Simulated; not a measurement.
# F2GeH4Si: single points with varied inputs, part 2 of 2

Gaussian basis; the settings change from run to run. Earlier steps stand in the parts before.

## 7. wPBEh/aug-cc-pVTZ

Options: coordinates scaled by 0.96, density fitting with cc-pVTZ-jkfit.

in.yaml reads:

```yaml
crystal:
  periodic: [false, false, false]
  atoms:
    - {symbol: F, position_ang: [1.500021, -0.893743, 1.396802]}
    - {symbol: Ge, position_ang: [1.095273, -0.037520, 0.026376]}
    - {symbol: F, position_ang: [1.599903, 1.515225, 0.357039]}
    - {symbol: Si, position_ang: [-1.187846, -0.026150, -0.166574]}
    - {symbol: H, position_ang: [1.978435, -0.536437, -1.044820]}
    - {symbol: H, position_ang: [-1.627999, -1.366817, -0.361073]}
    - {symbol: H, position_ang: [-1.538693, 0.773311, -1.292073]}
    - {symbol: H, position_ang: [-1.730680, 0.517411, 1.030755]}
basis:
  gaussian: {orbitals: aug-cc-pVTZ, fitting: {mean_field: cc-pVTZ-jkfit}}
hamiltonian: {xc: {name: wPBEh}}
output: {forces: true}
```

Started as:

```bash
dft run in.yaml --threads 4 --pin off --events-out ev --progress --plain --max-ram 10444MiB
```

Log, cut to the lines that bear on the results:

```text
Functional definition: wPBEh
  name "wPBEh"
  cite "Heyd, Scuseria & Ernzerhof, J. Chem. Phys. 118, 8207 (2003) doi:10.1063/1.1564060"
  cite "Krukau, Vydrov, Izmaylov & Scuseria, J. Chem. Phys. 125, 224106 (2006) doi:10.1063/1.2404663"
  cite "Heyd & Scuseria, J. Chem. Phys. 120, 7274 (2004) doi:10.1063/1.1668634"
  cite "Ernzerhof & Perdew, J. Chem. Phys. 109, 3313 (1998) doi:10.1063/1.476928"
  cite "Perdew, Burke & Ernzerhof, Phys. Rev. Lett. 77, 3865 (1996) doi:10.1103/PhysRevLett.77.3865"
  parent pbe
[...]
606 factors; integrals over basis functions are off by at most 8.4e-1 eV
606 factors; integrals over basis functions are off by at most 7.5e-6 eV
[...]
mean field -69885.14398400 eV, -2568.2316715599 hartree, gradient 2.1e-5 eV, S^2 0.000000; 0 other end points of the search recorded, 0 dependent functions left out
[...]
reference -69885.14404206 eV, -2568.2316736938 hartree; 34, 34 occupied and 259, 259 virtual orbitals, 606 factors
Total energy: -69885.14404206 eV, -2568.2316736938 hartree
Atom 0 at     1.500021    -0.893743     1.396802 Å, force     0.633523    -1.310672     2.090206 eV/Å
Atom 1 at     1.095273    -0.037520     0.026376 Å, force    -0.838849    -0.621561    -1.520636 eV/Å
Atom 2 at     1.599903     1.515225     0.357039 Å, force     0.786130     2.370433     0.501213 eV/Å
Atom 3 at    -1.187846    -0.026150    -0.166574 Å, force     0.019328    -0.024187    -0.054255 eV/Å
Atom 4 at     1.978435    -0.536437    -1.044820 Å, force     0.703582    -0.424173    -0.914912 eV/Å
Atom 5 at    -1.627999    -1.366817    -0.361073 Å, force    -0.434612    -1.212009    -0.176707 eV/Å
Atom 6 at    -1.538693     0.773311    -1.292073 Å, force    -0.353858     0.724792    -1.019016 eV/Å
Atom 7 at    -1.730680     0.517411     1.030755 Å, force    -0.515243     0.497377     1.094107 eV/Å
Dipole moment:    -0.380564    -0.155083    -0.395834 e Å
```

Wall time 6 s (4 threads of Arm Neoverse V1, shared host); peak memory 0.92 GiB.

Largest force 2.547 eV/Å, dipole 2.74 D.

## 8. r2SCANh/def2-mTZVPP

This run has unrestricted orbitals, coordinates scaled by 1.12, a grid of angular degree 11, D3(BJ) dispersion, high accuracy.

in.yaml reads:

```yaml
crystal:
  periodic: [false, false, false]
  atoms:
    - {symbol: F, position_ang: [1.750025, -1.042700, 1.629602]}
    - {symbol: Ge, position_ang: [1.277819, -0.043774, 0.030772]}
    - {symbol: F, position_ang: [1.866554, 1.767763, 0.416546]}
    - {symbol: Si, position_ang: [-1.385820, -0.030508, -0.194336]}
    - {symbol: H, position_ang: [2.308174, -0.625843, -1.218957]}
    - {symbol: H, position_ang: [-1.899332, -1.594620, -0.421252]}
    - {symbol: H, position_ang: [-1.795142, 0.902196, -1.507419]}
    - {symbol: H, position_ang: [-2.019127, 0.603646, 1.202547]}
basis:
  gaussian: {orbitals: def2-mTZVPP, final_grid: {core_spheres: 5, valence_spheres: 4, degree: 11}}
magnetization: {spin_polarized: true, initial_magnetization: 0}
hamiltonian: {xc: {name: r2SCANh}, dispersion: d3bj}
accuracy: high
output: {forces: true}
```

The command is unchanged.

Log, cut to the lines that bear on the results:

```text
Warning: the engine holds no damping parameters fitted to this dispersion correction and functional, so the run takes those fitted to r2scanh beside the three-body term, which d3bj leaves out (hamiltonian.dispersion, under Limitations)
Functional definition: r2SCANh
  name "r2SCANh"
  cite "Bursch, Neugebauer, Ehlert & Grimme, J. Chem. Phys. 156, 134105 (2022) doi:10.1063/5.0086040"
  cite "Furness, Kaplan, Ning, Perdew & Sun, J. Phys. Chem. Lett. 11, 8208 (2020) doi:10.1021/acs.jpclett.0c02405"
  cite "Furness, Kaplan, Ning, Perdew & Sun, J. Phys. Chem. Lett. 11, 9248 (2020) doi:10.1021/acs.jpclett.0c03077"
  parent r2scan
[...]
2573 factors; integrals over basis functions are off by at most 9.1e-9 eV
[...]
mean field -69893.27651959 eV, -2568.5305367306 hartree, gradient 5.0e-8 eV, S^2 0.000000; 0 other end points of the search recorded, 0 dependent functions left out
[...]
reference -69893.27652250 eV, -2568.5305368374 hartree; 34, 34 occupied and 97, 97 virtual orbitals, 2573 factors
Total energy: -69893.32137700 eV, -2568.5321852101 hartree
Atom 0 at     1.750025    -1.042700     1.629602 Å, force    -0.851847     1.888931    -2.867992 eV/Å
Atom 1 at     1.277819    -0.043774     0.030772 Å, force     1.298907     0.654961     1.642453 eV/Å
Atom 2 at     1.866554     1.767763     0.416546 Å, force    -1.067559    -3.315488    -0.621753 eV/Å
Atom 3 at    -1.385820    -0.030508    -0.194336 Å, force    -0.561791     0.046559     0.049348 eV/Å
Atom 4 at     2.308174    -0.625843    -1.218957 Å, force    -1.190831     0.744070     1.609869 eV/Å
Atom 5 at    -1.899332    -1.594620    -0.421252 Å, force     0.778603     2.151048     0.329803 eV/Å
Atom 6 at    -1.795142     0.902196    -1.507419 Å, force     0.635837    -1.275689     1.820917 eV/Å
Atom 7 at    -2.019127     0.603646     1.202547 Å, force     0.958681    -0.894393    -1.962645 eV/Å
Dipole moment:    -0.675962    -0.248565    -0.640718 e Å
```

Wall time 5.5 s (4 threads of Arm Neoverse V1, shared host); peak memory 0.8 GiB.

Largest force 3.538 eV/Å, dipole 4.63 D, ⟨S²⟩ 0.000.

## 9. B2PLYP/x2c-TZVPPall

This run has charge +1, multiplicity 2, the search for lower states set to full.

in.yaml reads:

```yaml
crystal:
  periodic: [false, false, false]
  atoms:
    - {symbol: F, position_ang: [1.562522, -0.930982, 1.455002]}
    - {symbol: Ge, position_ang: [1.140910, -0.039084, 0.027475]}
    - {symbol: F, position_ang: [1.666566, 1.578360, 0.371916]}
    - {symbol: Si, position_ang: [-1.237339, -0.027240, -0.173515]}
    - {symbol: H, position_ang: [2.060870, -0.558789, -1.088354]}
    - {symbol: H, position_ang: [-1.695832, -1.423768, -0.376118]}
    - {symbol: H, position_ang: [-1.602805, 0.805532, -1.345909]}
    - {symbol: H, position_ang: [-1.802792, 0.538970, 1.073703]}
basis:
  gaussian: {orbitals: x2c-TZVPPall}
total_charge: 1
magnetization: {spin_polarized: true, initial_magnetization: 1}
hamiltonian: {xc: {name: B2PLYP}}
scf: {lower_state_search: full}
output: {forces: true}
```

Launched as before.

Log, cut to the lines that bear on the results:

```text
Functional definition: B2PLYP
  name "B2PLYP"
  cite "Grimme, J. Chem. Phys. 124, 034108 (2006) doi:10.1063/1.2148954"
  cite "Becke, Phys. Rev. A 38, 3098 (1988) doi:10.1103/PhysRevA.38.3098"
  cite "Lee, Yang & Parr, Phys. Rev. B 37, 785 (1988) doi:10.1103/PhysRevB.37.785"
[...]
1281 factors; integrals over basis functions are off by at most 1.1e-3 eV
[...]
mean field -70478.59728355 eV, -2590.0406780614 hartree, gradient 4.5e-6 eV, S^2 0.764173; 7 other end points of the search recorded, 0 dependent functions left out
16 core orbitals not correlated: weight in the atoms' cores, before any rotation towards them, 1.000 or more for the frozen orbitals, at most 0.000 for the correlated occupied ones
reference -70478.59744699 eV, -2590.0406840679 hartree; 18, 17 occupied and 174, 175 virtual orbitals, 1281 factors
second order -28.85074988 eV of doubles, -0.00000000 eV of singles
[...]
Total energy: -70486.38714946 eV, -2590.3269503535 hartree
Relativity: scalar
Atom 0 at     1.562522    -0.930982     1.455002 Å, force    -0.663542     0.390815    -0.765834 eV/Å
Atom 1 at     1.140910    -0.039084     0.027475 Å, force     3.262310     0.594863     1.691482 eV/Å
Atom 2 at     1.666566     1.578360     0.371916 Å, force    -0.711956    -0.777287    -0.261832 eV/Å
Atom 3 at    -1.237339    -0.027240    -0.173515 Å, force    -3.711035    -0.009258    -0.378000 eV/Å
Atom 4 at     2.060870    -0.558789    -1.088354 Å, force    -0.285770    -0.203182    -0.497970 eV/Å
Atom 5 at    -1.695832    -1.423768    -0.376118 Å, force     0.699183    -0.017654     0.059816 eV/Å
Atom 6 at    -1.602805     0.805532    -1.345909 Å, force     0.700120     0.006733     0.049465 eV/Å
Atom 7 at    -1.802792     0.538970     1.073703 Å, force     0.710689     0.014970     0.102872 eV/Å
Dipole moment:    -0.879727    -0.274601    -0.720693 e Å
```

Run time: 46 s. Hardware: 4 threads of Arm Neoverse V1, shared host; peak memory 1.1 GiB.

Largest force 3.730 eV/Å, ⟨S²⟩ 0.764.

## 10. BLYP/6-31G*

Options: multiplicity 3, atoms shaken by 0.08 Å, high accuracy.

in.yaml reads:

```yaml
crystal:
  periodic: [false, false, false]
  atoms:
    - {symbol: F, position_ang: [1.536267, -0.996215, 1.423862]}
    - {symbol: Ge, position_ang: [1.060227, -0.048535, 0.004611]}
    - {symbol: F, position_ang: [1.695806, 1.590172, 0.393308]}
    - {symbol: Si, position_ang: [-1.328656, 0.022669, -0.250211]}
    - {symbol: H, position_ang: [2.087835, -0.542146, -1.092474]}
    - {symbol: H, position_ang: [-1.652793, -1.496107, -0.441351]}
    - {symbol: H, position_ang: [-1.625551, 0.804482, -1.359988]}
    - {symbol: H, position_ang: [-1.748054, 0.538573, 1.037273]}
basis:
  gaussian: {orbitals: "6-31G*"}
magnetization: {spin_polarized: true, initial_magnetization: 2}
hamiltonian: {xc: {name: BLYP}}
accuracy: high
output: {forces: true}
```

Same command.

Log, cut to the lines that bear on the results:

```text
Functional definition: BLYP
  name "BLYP"
  cite "Becke, Phys. Rev. A 38, 3098 (1988) doi:10.1103/PhysRevA.38.3098"
  cite "Lee, Yang & Parr, Phys. Rev. B 37, 785 (1988) doi:10.1103/PhysRevB.37.785"
[...]
1886 factors; integrals over basis functions are off by at most 4.6e-9 eV
[...]
mean field -69883.17136143 eV, -2568.1591790176 hartree, gradient 3.9e-8 eV, S^2 2.004595; 8 other end points of the search recorded, 0 dependent functions left out
[...]
reference -69883.17142277 eV, -2568.1591812718 hartree; 35, 33 occupied and 57, 59 virtual orbitals, 1886 factors
Total energy: -69883.17142277 eV, -2568.1591812718 hartree
Atom 0 at     1.536267    -0.996215     1.423862 Å, force     0.590336    -0.882782     1.587400 eV/Å
Atom 1 at     1.060227    -0.048535     0.004611 Å, force     2.677540     0.070392     1.415494 eV/Å
Atom 2 at     1.695806     1.590172     0.393308 Å, force    -0.274467     0.163108    -0.242331 eV/Å
Atom 3 at    -1.328656     0.022669    -0.250211 Å, force    -3.802748    -1.730724    -0.134634 eV/Å
Atom 4 at     2.087835    -0.542146    -1.092474 Å, force     0.914299    -0.197532    -1.678721 eV/Å
Atom 5 at    -1.652793    -1.496107    -0.441351 Å, force     0.667752     0.969233     0.086594 eV/Å
Atom 6 at    -1.625551     0.804482    -1.359988 Å, force    -0.854185     1.244527    -1.774683 eV/Å
Atom 7 at    -1.748054     0.538573     1.037273 Å, force     0.081473     0.363777     0.740881 eV/Å
Dipole moment:    -0.130659    -0.091879    -0.359514 e Å
```

Wall time 8.5 s (4 threads of Arm Neoverse V1, shared host).

Largest force 4.180 eV/Å, dipole 1.89 D, ⟨S²⟩ 2.005.

## 11. The runs in one table

| level | charge | multiplicity | geometry | functions | energy (eV) | time |
| --- | --- | --- | --- | --- | --- | --- |
| MP2/def2-TZVPP | 0 | 3 | relaxed | 208 | -69833.308 | 33 s |
| PBE0-DH/ANO-RCC-VTZP | 0 | 1 | relaxed | 193 | -70495.793 | 19 s |
| wB97/cc-pVDZ | 0 | 1 | relaxed | 93 | -69898.816 | 2.6 s |
| CCSD/6-31G | 1 | 2 | relaxed | 68 | -69800.114 | 9 s |
| SVWN5/aug-cc-pVDZ | 0 | 1 | shaken | 145 | -69743.841 | 5.5 s |
| wPBEh/aug-cc-pVTZ | 0 | 1 | scaled | 293 | -69885.144 | 6 s |
| r2SCANh/def2-mTZVPP | 0 | 1 | scaled | 131 | -69893.321 | 5.5 s |
| B2PLYP/x2c-TZVPPall | 1 | 2 | relaxed | 208 | -70486.387 | 46 s |
| BLYP/6-31G* | 0 | 3 | shaken | 92 | -69883.171 | 8.5 s |

## 12. What came out

What follows sums up all 2 parts.

| quantity | value |
| --- | --- |
| runs | 9 |
| quickest | wB97/cc-pVDZ, 2.6 s |
| slowest | B2PLYP/x2c-TZVPPall, 46 s |
| spread of total energies, same state and geometry | 597.0 eV |
| dipole, same state and geometry | 3.03 to 3.45 D |

In words: B2PLYP/x2c-TZVPPall took 18 times as long as wB97/cc-pVDZ. The jobs differ in tasks and options as well as level. Total energies at one charge and spin differ by 597 eV between levels, so only differences within one level mean anything. Some of these runs are scalar-relativistic and others not, which shifts the totals of all-electron atoms past neon by several eV an atom and more; core potentials, where a basis has them, take the core out of the total altogether. At the PBE0-D4/def2-TZVP geometry and in the same state, the sound runs without point charges leave forces up to 0.83 eV/Å (wB97/cc-pVDZ), against 3.5 eV/Å where the atoms were moved.
